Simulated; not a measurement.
# Ga2O3: interstitial Li

What does interstitial Li do to the electrons of Ga2O3 (R-3c host)? The defect is relaxed in a supercell and its densities are compared with the perfect crystal's.

Program: an electronic-structure code. Level of theory: DFT PBE, scalar-relativistic, plane waves, PAW. These are calculated values, not measurements.

### Step 1. The system as given

It takes space group R-3c (No. 167, trigonal). Conventional cell: a = 4.997 Å, b = 4.997 Å, c = 13.451 Å, α = 90.00°, β = 90.00°, γ = 120.00°. Ga (site symmetry 3) has 6 O at 1.93 to 2.08 Å in its first shell of neighbours. O (site symmetry 2) has 4 Ga at 1.93 to 2.08 Å in its first shell of neighbours.

Structure file:

```
Ga O
1.0
    -4.99740   -2.88525    4.48355
     4.99740   -2.88525    4.48355
     0.00000    5.77050    4.48355
Ga O
16 24
Direct
  0.85559 0.35559 0.35559
  0.35559 0.85559 0.35559
  0.35559 0.35559 0.85559
  0.85559 0.85559 0.85559
  0.64441 0.14441 0.14441
  0.14441 0.64441 0.14441
  0.14441 0.14441 0.64441
  0.64441 0.64441 0.64441
  0.14441 0.14441 0.14441
  0.64441 0.64441 0.14441
  0.64441 0.14441 0.64441
  0.14441 0.64441 0.64441
  0.35559 0.35559 0.35559
  0.85559 0.85559 0.35559
  0.85559 0.35559 0.85559
  0.35559 0.85559 0.85559
  0.75000 0.40158 0.09842
  0.25000 0.90158 0.09842
  0.25000 0.40158 0.59842
  0.75000 0.90158 0.59842
  0.90158 0.09842 0.25000
  0.40158 0.59842 0.25000
  0.40158 0.09842 0.75000
  0.90158 0.59842 0.75000
  0.59842 0.25000 0.40158
  0.09842 0.75000 0.40158
  0.09842 0.25000 0.90158
  0.59842 0.75000 0.90158
  0.25000 0.09842 0.40158
  0.75000 0.59842 0.40158
  0.75000 0.09842 0.90158
  0.25000 0.59842 0.90158
  0.40158 0.25000 0.09842
  0.90158 0.75000 0.09842
  0.90158 0.25000 0.59842
  0.40158 0.75000 0.59842
  0.09842 0.40158 0.25000
  0.59842 0.90158 0.25000
  0.59842 0.40158 0.75000
  0.09842 0.90158 0.75000
```

The runs take a perfect supercell of 40 atoms; the defect goes to fractional position (0.000, 0.500, 0.500).

### Step 2. The perfect supercell

File input.yaml:

```yaml
crystal:
  lattice:
    - [-4.997398, -2.885249, 4.48355]
    - [4.997398, -2.885249, 4.48355]
    - [0.0, 5.770499, 4.48355]
  atoms:
    - { symbol: Ga, position: [0.855586, 0.355586, 0.355586] }
    - { symbol: Ga, position: [0.355586, 0.855586, 0.355586] }
    - { symbol: Ga, position: [0.355586, 0.355586, 0.855586] }
    - { symbol: Ga, position: [0.855586, 0.855586, 0.855586] }
    - { symbol: Ga, position: [0.644414, 0.144414, 0.144414] }
    - { symbol: Ga, position: [0.144414, 0.644414, 0.144414] }
    - { symbol: Ga, position: [0.144414, 0.144414, 0.644414] }
    - { symbol: Ga, position: [0.644414, 0.644414, 0.644414] }
    - { symbol: Ga, position: [0.144414, 0.144414, 0.144414] }
    - { symbol: Ga, position: [0.644414, 0.644414, 0.144414] }
    - { symbol: Ga, position: [0.644414, 0.144414, 0.644414] }
    - { symbol: Ga, position: [0.144414, 0.644414, 0.644414] }
    - { symbol: Ga, position: [0.355586, 0.355586, 0.355586] }
    - { symbol: Ga, position: [0.855586, 0.855586, 0.355586] }
    - { symbol: Ga, position: [0.855586, 0.355586, 0.855586] }
    - { symbol: Ga, position: [0.355586, 0.855586, 0.855586] }
    - { symbol: O, position: [0.75, 0.401584, 0.098416] }
    - { symbol: O, position: [0.25, 0.901584, 0.098416] }
    - { symbol: O, position: [0.25, 0.401584, 0.598416] }
    - { symbol: O, position: [0.75, 0.901584, 0.598416] }
    - { symbol: O, position: [0.901584, 0.098416, 0.25] }
    - { symbol: O, position: [0.401584, 0.598416, 0.25] }
    - { symbol: O, position: [0.401584, 0.098416, 0.75] }
    - { symbol: O, position: [0.901584, 0.598416, 0.75] }
    - { symbol: O, position: [0.598416, 0.25, 0.401584] }
    - { symbol: O, position: [0.098416, 0.75, 0.401584] }
    - { symbol: O, position: [0.098416, 0.25, 0.901584] }
    - { symbol: O, position: [0.598416, 0.75, 0.901584] }
    - { symbol: O, position: [0.25, 0.098416, 0.401584] }
    - { symbol: O, position: [0.75, 0.598416, 0.401584] }
    - { symbol: O, position: [0.75, 0.098416, 0.901584] }
    - { symbol: O, position: [0.25, 0.598416, 0.901584] }
    - { symbol: O, position: [0.401584, 0.25, 0.098416] }
    - { symbol: O, position: [0.901584, 0.75, 0.098416] }
    - { symbol: O, position: [0.901584, 0.25, 0.598416] }
    - { symbol: O, position: [0.401584, 0.75, 0.598416] }
    - { symbol: O, position: [0.098416, 0.401584, 0.25] }
    - { symbol: O, position: [0.598416, 0.901584, 0.25] }
    - { symbol: O, position: [0.598416, 0.401584, 0.75] }
    - { symbol: O, position: [0.098416, 0.901584, 0.75] }
basis:
  ecutwfc: 420
  fft_grid_basis: typed
kpoints:
  mp_grid: { grid: [3, 3, 3] }
hamiltonian:
  xc: pbe
  pseudopotentials: { kind: paw }
scf:
  occupations: { method: gaussian, width: 0.05 }
output:
  forces: true
  stress: false
  eigenvalues: true
  bader: false
  write_density: true
  volumetric_format: npy
```

Launch:

```sh
dft run input.yaml --threads 4 --pin off --max-ram 10240MiB --backend cpu --events-out ev --progress --plain --runs-dir out
```

The program printed, shortened:

```text
Warning: RAYON_NUM_THREADS=4 ignored (pool sized by the plan → 4); use --threads N
[...]
Pseudopotentials: kind: paw
Pseudopotential: Ga, paw, valence charge 13, recommended cutoff 420 eV (normal), Ga.paw
Pseudopotential: O, paw, valence charge 6, recommended cutoff 420 eV (normal), O.paw
Functional definition: PBE
[...]
Crystal: 40 atoms, lattice volume = 387.883 Å³
Basis set: ecut = 420 eV, 7599 PW (Γ), exchange–correlation on 100×100×100 points (8 copies of the dense FFT grid, shifted against one another)
Bands: 216, of which v1, the nominal top of the filled ones, is band 176 counted from 1 (175 counted from 0)
Symmetry: 48 space group operations
Space group: R-3c (ITA 167), of the structure as read, at distance tolerance 7.3e-5 Å
[...]
SCF iter   7: F=-74158.905160 eV  HF=-74158.905160 eV  |F-HF|=2.63e-9  |Δ(HF+E_count)|=   2.82e-8  Δρ=1.32e-6  dr2=6.92e-9  ethr=2.84e-11  ⟨swp⟩=9.8  Hψ=5147  notcnv=0
[...]
SCF converged after 7 iterations
Free energy (F): -74158.905160 eV
[...]
E sigma→0 (E₀):  -74158.905160 eV
Fermi energy:    10.543524 eV
[...]
--- Forces (eV/Å), atoms counted from 1 ---
  atom   1  Ga     0.00000000     0.00000000     0.04683773
  atom   2  Ga     0.00000000     0.00000000     0.04683773
  atom   3  Ga     0.00000000     0.00000000     0.04683773
  atom   4  Ga     0.00000000     0.00000000     0.04683773
  atom   5  Ga     0.00000000    -0.00000000    -0.04683773
  atom   6  Ga     0.00000000    -0.00000000    -0.04683773
  atom   7  Ga     0.00000000    -0.00000000    -0.04683773
  atom   8  Ga     0.00000000    -0.00000000    -0.04683773
[...]
--- Band table (eV; the first three rows and the last of 6) ---
[...]
```

Run time: 8.3 s. Hardware: 4 threads of AMD EPYC 7R43 (Zen 3), shared host; peak memory 2 GiB.

### Step 3. Relaxing the defect cell

Atoms within 3.2 Å of the site are nudged at random by about 0.03 Å, and the nearest get small starting moments, so that symmetry and spin can break.

File input.yaml:

```yaml
crystal:
  lattice:
    - [-4.997398, -2.885249, 4.48355]
    - [4.997398, -2.885249, 4.48355]
    - [0.0, 5.770499, 4.48355]
  atoms:
    - { symbol: Ga, position: [0.8545435332, 0.3486135697, 0.3563410211], spin: 0.5 }
    - { symbol: Ga, position: [0.355586, 0.855586, 0.355586] }
    - { symbol: Ga, position: [0.355586, 0.355586, 0.855586] }
    - { symbol: Ga, position: [0.855586, 0.855586, 0.855586] }
    - { symbol: Ga, position: [0.644414, 0.144414, 0.144414] }
    - { symbol: Ga, position: [0.1482236617, 0.6475943033, 0.1412477163] }
    - { symbol: Ga, position: [0.1437430469, 0.1364093678, 0.6492664933] }
    - { symbol: Ga, position: [0.6493450656, 0.6444706579, 0.6446508697] }
    - { symbol: Ga, position: [0.144414, 0.144414, 0.144414] }
    - { symbol: Ga, position: [0.644414, 0.644414, 0.144414] }
    - { symbol: Ga, position: [0.644414, 0.144414, 0.644414] }
    - { symbol: Ga, position: [0.1403675488, 0.6355406437, 0.6451488915], spin: 0.5 }
    - { symbol: Ga, position: [0.355347651, 0.3553418124, 0.3575094753] }
    - { symbol: Ga, position: [0.855835769, 0.8607170077, 0.3477558545] }
    - { symbol: Ga, position: [0.8511616679, 0.354062111, 0.8564956901] }
    - { symbol: Ga, position: [0.355586, 0.855586, 0.855586] }
    - { symbol: O, position: [0.75, 0.401584, 0.098416] }
    - { symbol: O, position: [0.25, 0.901584, 0.098416] }
    - { symbol: O, position: [0.2538911764, 0.4018846875, 0.6035561963], spin: 0.5 }
    - { symbol: O, position: [0.75, 0.901584, 0.598416] }
    - { symbol: O, position: [0.901584, 0.098416, 0.25] }
    - { symbol: O, position: [0.401584, 0.598416, 0.25] }
    - { symbol: O, position: [0.401584, 0.098416, 0.75] }
    - { symbol: O, position: [0.8971292923, 0.5924000457, 0.7480885284], spin: 0.5 }
    - { symbol: O, position: [0.598416, 0.25, 0.401584] }
    - { symbol: O, position: [0.0942687573, 0.7561628099, 0.4018406873], spin: 0.5 }
    - { symbol: O, position: [0.098416, 0.25, 0.901584] }
    - { symbol: O, position: [0.598416, 0.75, 0.901584] }
    - { symbol: O, position: [0.25, 0.098416, 0.401584] }
    - { symbol: O, position: [0.7502789211, 0.5954750246, 0.4071665929], spin: 0.5 }
    - { symbol: O, position: [0.75, 0.098416, 0.901584] }
    - { symbol: O, position: [0.25, 0.598416, 0.901584] }
    - { symbol: O, position: [0.401584, 0.25, 0.098416] }
    - { symbol: O, position: [0.901584, 0.75, 0.098416] }
    - { symbol: O, position: [0.9057997898, 0.2531238098, 0.5996952123], spin: 0.5 }
    - { symbol: O, position: [0.401584, 0.75, 0.598416] }
    - { symbol: O, position: [0.1007496382, 0.4076109088, 0.2448389547], spin: 0.5 }
    - { symbol: O, position: [0.598416, 0.901584, 0.25] }
    - { symbol: O, position: [0.598416, 0.401584, 0.75] }
    - { symbol: O, position: [0.098416, 0.901584, 0.75] }
    - { symbol: Li, position: [-0.0004469125, 0.501416535, 0.4975936229], spin: 0.5 }
magnetization:
  spin_polarized: true
basis:
  ecutwfc: 420
  fft_grid_basis: typed
kpoints:
  mp_grid: { grid: [3, 3, 3] }
hamiltonian:
  xc: pbe
  pseudopotentials: { kind: paw }
scf:
  occupations: { method: gaussian, width: 0.05 }
output:
  forces: true
  stress: false
  eigenvalues: false
  bader: false
  write_density: false
  volumetric_format: npy
  populations: true
relax:
  adjacent_minimum: "off"
  max_steps: 30
  f_tol: 0.05
```

Launch:

```sh
dft run input.yaml --threads 4 --pin off --max-ram 10240MiB --backend cpu --events-out ev --progress --plain --runs-dir out
```

The program printed:

```text
settings of this run that can trade accuracy for cost: output.eigenvalues: false. Do not mix this run's numbers with those of runs without the same settings; the input reference describes each key
Warning: RAYON_NUM_THREADS=4 ignored (pool sized by the plan → 4); use --threads N
Engine: dft, x86_64-unknown-linux-gnu
[... 3 set-up lines as earlier in the session ...]
Pseudopotential: Li, paw, valence charge 3, recommended cutoff 420 eV (normal), Li.paw
[... 1 set-up line as earlier in the session ...]
  parameter kappa = 0.804
  parameter beta = 0.06672455060314922
  exchange = pbe_x(kappa = kappa, mu = beta*pi^2/3)
  correlation = pbe_c(beta = beta)
Crystal: 41 atoms, lattice volume = 387.883 Å³
Basis set: ecut = 420 eV, 7599 PW (Γ), exchange–correlation on 100×100×100 points (8 copies of the dense FFT grid, shifted against one another)
Bands: 221, of which v1, the nominal top of the filled ones, is band 178 counted from 1 (177 counted from 0)
Symmetry: 1 space group operations
Space group: P1 (ITA 1), of the structure as read, at distance tolerance 7.3e-5 Å
Magnetic group: BNS 1.1 (UNI 1), of the structure as read, at distance tolerance 7.3e-5 Å
k-points: 14 of 27 (time reversal used)
Non-local potential: Ga, projectors of the file, l = 0: 2, l = 1: 2, l = 2: 3, l = 3: 1
Non-local potential: O, projectors of the file, l = 0: 2, l = 1: 2, l = 2: 1
Non-local potential: Li, projectors of the file, l = 0: 3, l = 1: 2, l = 2: 1
PAW form: soft (Blöchl's): semilocal exchange-correlation on the pseudo side does not see the compensation charge
PAW one-centre angular grid: Ga, 590 points (default); XC on 64 Gauss nodes
PAW one-centre angular grid: O, 110 points (default); XC on 64 Gauss nodes
PAW one-centre angular grid: Li, 110 points (default); XC on 64 Gauss nodes
Initial density: superposition of atomic densities (chi_scale 0.1, normalization cell, long waves kept (reshape's long-wave potential 0.14 eV rms))
Starting moments: Σ|m| = 4.5 μB on 9 of 41 sites
Initial wavefunctions: pseudopotential atomic-orbital guess
Functional: x = pbe(κ = 0.804, μ = 0.2195149727645171), c = pbe(β = 0.06672455060314922)
SCF iter   1: F=—  HF=-74369.127762 eV  |F-HF|=—  |Δ(HF+E_count)|=         —  Δρ=6.93e-2 (↑5.55e-2 ↓6.93e-2)  dr2=2.46e1  dr2_m=2.54e0  M=0.304 μB ∫|m|=0.618 μB  β_m=0.30  ethr=3.10e-3  ⟨swp⟩=5.9  Hψ=22888  notcnv=0  defer=45
preconditioner: auto → Kerker (q_TF=auto, 2.688 Å⁻¹)  [metal: Δε(μ)=0.005 eV  Ē_g=19.375 eV  σ=0.050 eV  W_gap=0.06  n_scr=134 (ndim 8)  ℏωp=35.4 eV  f_vac=0.000  D(μ)=5.42/eV (n_scr^D=26)]
spin=Collinear: Kerker preconditioning applied to the charge; magnetization (m = ρ↑ − ρ↓) channel mixes plain (no charge-response kernel on spin).
SCF iter   2: F=—  HF=-74364.795061 eV  |F-HF|=—  |Δ(HF+E_count)|=    4.33e0  Δρ=4.76e-2 (↑3.84e-2 ↓4.76e-2)  dr2=1.23e1  dr2_m=1.32e0  M=0.139 μB ∫|m|=0.473 μB  β_m=0.30  ethr=3.10e-3  ⟨swp⟩=3.0  Hψ=9781  notcnv=0  defer=1032
SCF iter   3: F=—  HF=-74360.889078 eV  |F-HF|=—  |Δ(HF+E_count)|=    3.91e0  Δρ=1.73e-2 (↑1.73e-2 ↓1.68e-2)  dr2=1.54e0  dr2_m=6.91e-1  M=0.061 μB ∫|m|=0.381 μB  β_m=0.30  ethr=3.10e-3  ⟨swp⟩=2.1  Hψ=9617  notcnv=0  defer=1032
SCF iter   4: F=—  HF=-74360.741365 eV  |F-HF|=—  |Δ(HF+E_count)|=   1.48e-1  Δρ=1.11e-2 (↑1.07e-2 ↓1.11e-2)  dr2=3.75e-1  dr2_m=3.60e-1  M=0.040 μB ∫|m|=0.302 μB  β_m=0.30  ethr=4.33e-4  ⟨swp⟩=2.6  Hψ=10750  notcnv=0  defer=1030
SCF iter   5: F=—  HF=-74360.760447 eV  |F-HF|=—  |Δ(HF+E_count)|=   1.91e-2  Δρ=8.78e-3 (↑8.44e-3 ↓8.78e-3)  dr2=2.63e-1  dr2_m=1.89e-1  M=0.032 μB ∫|m|=0.237 μB  β_m=0.30  ethr=1.06e-4  ⟨swp⟩=2.0  Hψ=9656  notcnv=0  defer=1030
SCF iter   6: F=—  HF=-74360.767231 eV  |F-HF|=—  |Δ(HF+E_count)|=   6.78e-3  Δρ=5.80e-3 (↑5.28e-3 ↓5.80e-3)  dr2=1.05e-1  dr2_m=1.00e-1  M=0.025 μB ∫|m|=0.187 μB  β_m=0.30  ethr=7.41e-5  ⟨swp⟩=2.0  Hψ=9894  notcnv=0  defer=1031
[... 99 lines left out ...]
    - { symbol: Ga, position: [0.14298472372385218, 0.14575848510517206, 0.14336860849611474] }
    - { symbol: Ga, position: [0.6433327406220539, 0.642775596515323, 0.14602258752928604] }
    - { symbol: Ga, position: [0.6459649270958758, 0.14312345041847885, 0.6430177229788272] }
    - { symbol: Ga, position: [0.16530795175747726, 0.6651095344877653, 0.6653422014234583] }
    - { symbol: Ga, position: [0.3548683318455958, 0.3543981545094828, 0.3574791711249986] }
    - { symbol: Ga, position: [0.8574780389192072, 0.8546226244749241, 0.35465609870088705] }
    - { symbol: Ga, position: [0.8546233195489638, 0.3572371180072134, 0.8548842323285236] }
    - { symbol: Ga, position: [0.3669472840251462, 0.8666873197517281, 0.8669612301964378] }
    - { symbol: O, position: [0.7390896092623793, 0.3987661622161579, 0.092560015763621] }
    - { symbol: O, position: [0.25006192339006333, 0.9017416394675097, 0.10444049579773657] }
    - { symbol: O, position: [0.24439347976041043, 0.4112408934931989, 0.597000166045658] }
    - { symbol: O, position: [0.7538679612099283, 0.900789408086405, 0.5968611776597342] }
    - { symbol: O, position: [0.8989755973006677, 0.09231342659704284, 0.23912827702093162] }
    - { symbol: O, position: [0.4009993600139107, 0.5966152794141579, 0.25389243502635556] }
    - { symbol: O, position: [0.4019496333991806, 0.1041989084662453, 0.7500950856472898] }
    - { symbol: O, position: [0.9114410595696203, 0.5967496906733454, 0.7444087044330888] }
    - { symbol: O, position: [0.5925420310517111, 0.2388876800960714, 0.3990127423868478] }
    - { symbol: O, position: [0.09700297110844724, 0.74415767352288, 0.41146925238218235] }
    - { symbol: O, position: [0.09683856600288587, 0.2536520766119692, 0.9010324107376728] }
    - { symbol: O, position: [0.6044317353145462, 0.7498380741573677, 0.9019966179434848] }
    - { symbol: O, position: [0.24613506892771875, 0.09877656688052275, 0.40319613270347116] }
    - { symbol: O, position: [0.7556183143014419, 0.5883501909806089, 0.40303241958241287] }
    - { symbol: O, position: [0.749933787677571, 0.09782806845877912, 0.8955957382166935] }
    - { symbol: O, position: [0.26090182736375594, 0.6008001705982381, 0.9074944967341634] }
    - { symbol: O, position: [0.39558737700670715, 0.24971507708083385, 0.09807628101069002] }
    - { symbol: O, position: [0.9031718525316245, 0.745914365860952, 0.09902489026304917] }
    - { symbol: O, position: [0.9030397203001426, 0.2553784133004339, 0.5885765168177101] }
    - { symbol: O, position: [0.40747331494810457, 0.7606907773019661, 0.6010480814257332] }
    - { symbol: O, position: [0.08855278759588756, 0.40279469112083044, 0.25563857927773226] }
    - { symbol: O, position: [0.5980286812732977, 0.8953646382600406, 0.24996531091166235] }
    - { symbol: O, position: [0.5989875297757394, 0.40294415507510534, 0.7461520916119773] }
    - { symbol: O, position: [0.10101039603441908, 0.9072417866879552, 0.7609369560889356] }
    - { symbol: Li, position: [0.0001487564899005922, 0.49961769931482963, 0.5000608562590761] }
--- Löwdin populations: 41 sites ---
  site symbol       q [e]    m [muB]
     0     Ga     12.0759     0.0000
     1     Ga     11.9960    -0.0000
     2     Ga     11.9960    -0.0000
     3     Ga     11.9960    -0.0000
     4     Ga     12.0001    -0.0000
     5     Ga     12.0090     0.0000
     6     Ga     12.0091     0.0000
     7     Ga     12.0090     0.0000
     8     Ga     11.9960    -0.0000
     9     Ga     11.9960    -0.0000
    10     Ga     11.9960    -0.0000
    11     Ga     12.0759     0.0000
    12     Ga     12.0091     0.0000
    13     Ga     12.0090     0.0000
    14     Ga     12.0091     0.0000
    15     Ga     12.0001    -0.0000
    16      O      6.6367     0.0000
    17      O      6.6352    -0.0000
    18      O      6.6865    -0.0000
    19      O      6.6401     0.0000
    20      O      6.6367     0.0000
    21      O      6.6401     0.0000
    22      O      6.6352    -0.0000
    23      O      6.6863    -0.0000
    24      O      6.6367     0.0000
    25      O      6.6863    -0.0000
    26      O      6.6401     0.0000
    27      O      6.6352    -0.0000
    28      O      6.6401     0.0000
    29      O      6.6862    -0.0000
    30      O      6.6352    -0.0000
    31      O      6.6367     0.0000
    32      O      6.6352    -0.0000
    33      O      6.6401     0.0000
    34      O      6.6864    -0.0000
    35      O      6.6367     0.0000
    36      O      6.6864    -0.0000
    37      O      6.6352    -0.0000
    38      O      6.6401     0.0000
    39      O      6.6367     0.0000
    40     Li      2.1446     0.0000
  spilling = 0.003050 (of n_electrons = 355.000000)
settings of this run that can trade accuracy for cost: output.eigenvalues: false. Do not mix this run's numbers with those of runs without the same settings; the input reference describes each key
```

Run time: 8.4 min. Hardware: 4 threads of AMD EPYC 7R43 (Zen 3), shared host; peak memory 3 GiB.

| step | energy from step 1 (eV) | largest force component (eV/Å) |
| --- | --- | --- |
| 1 | 0.000 | 6.118 |
| 2 | -1.126 | 3.757 |
| 3 | -1.790 | 0.503 |
| 4 | -1.808 | 0.237 |
| 5 | -1.816 | 0.009 |
| 6 | -1.816 | 0.009 |

(Continued in part 2 of 2.)
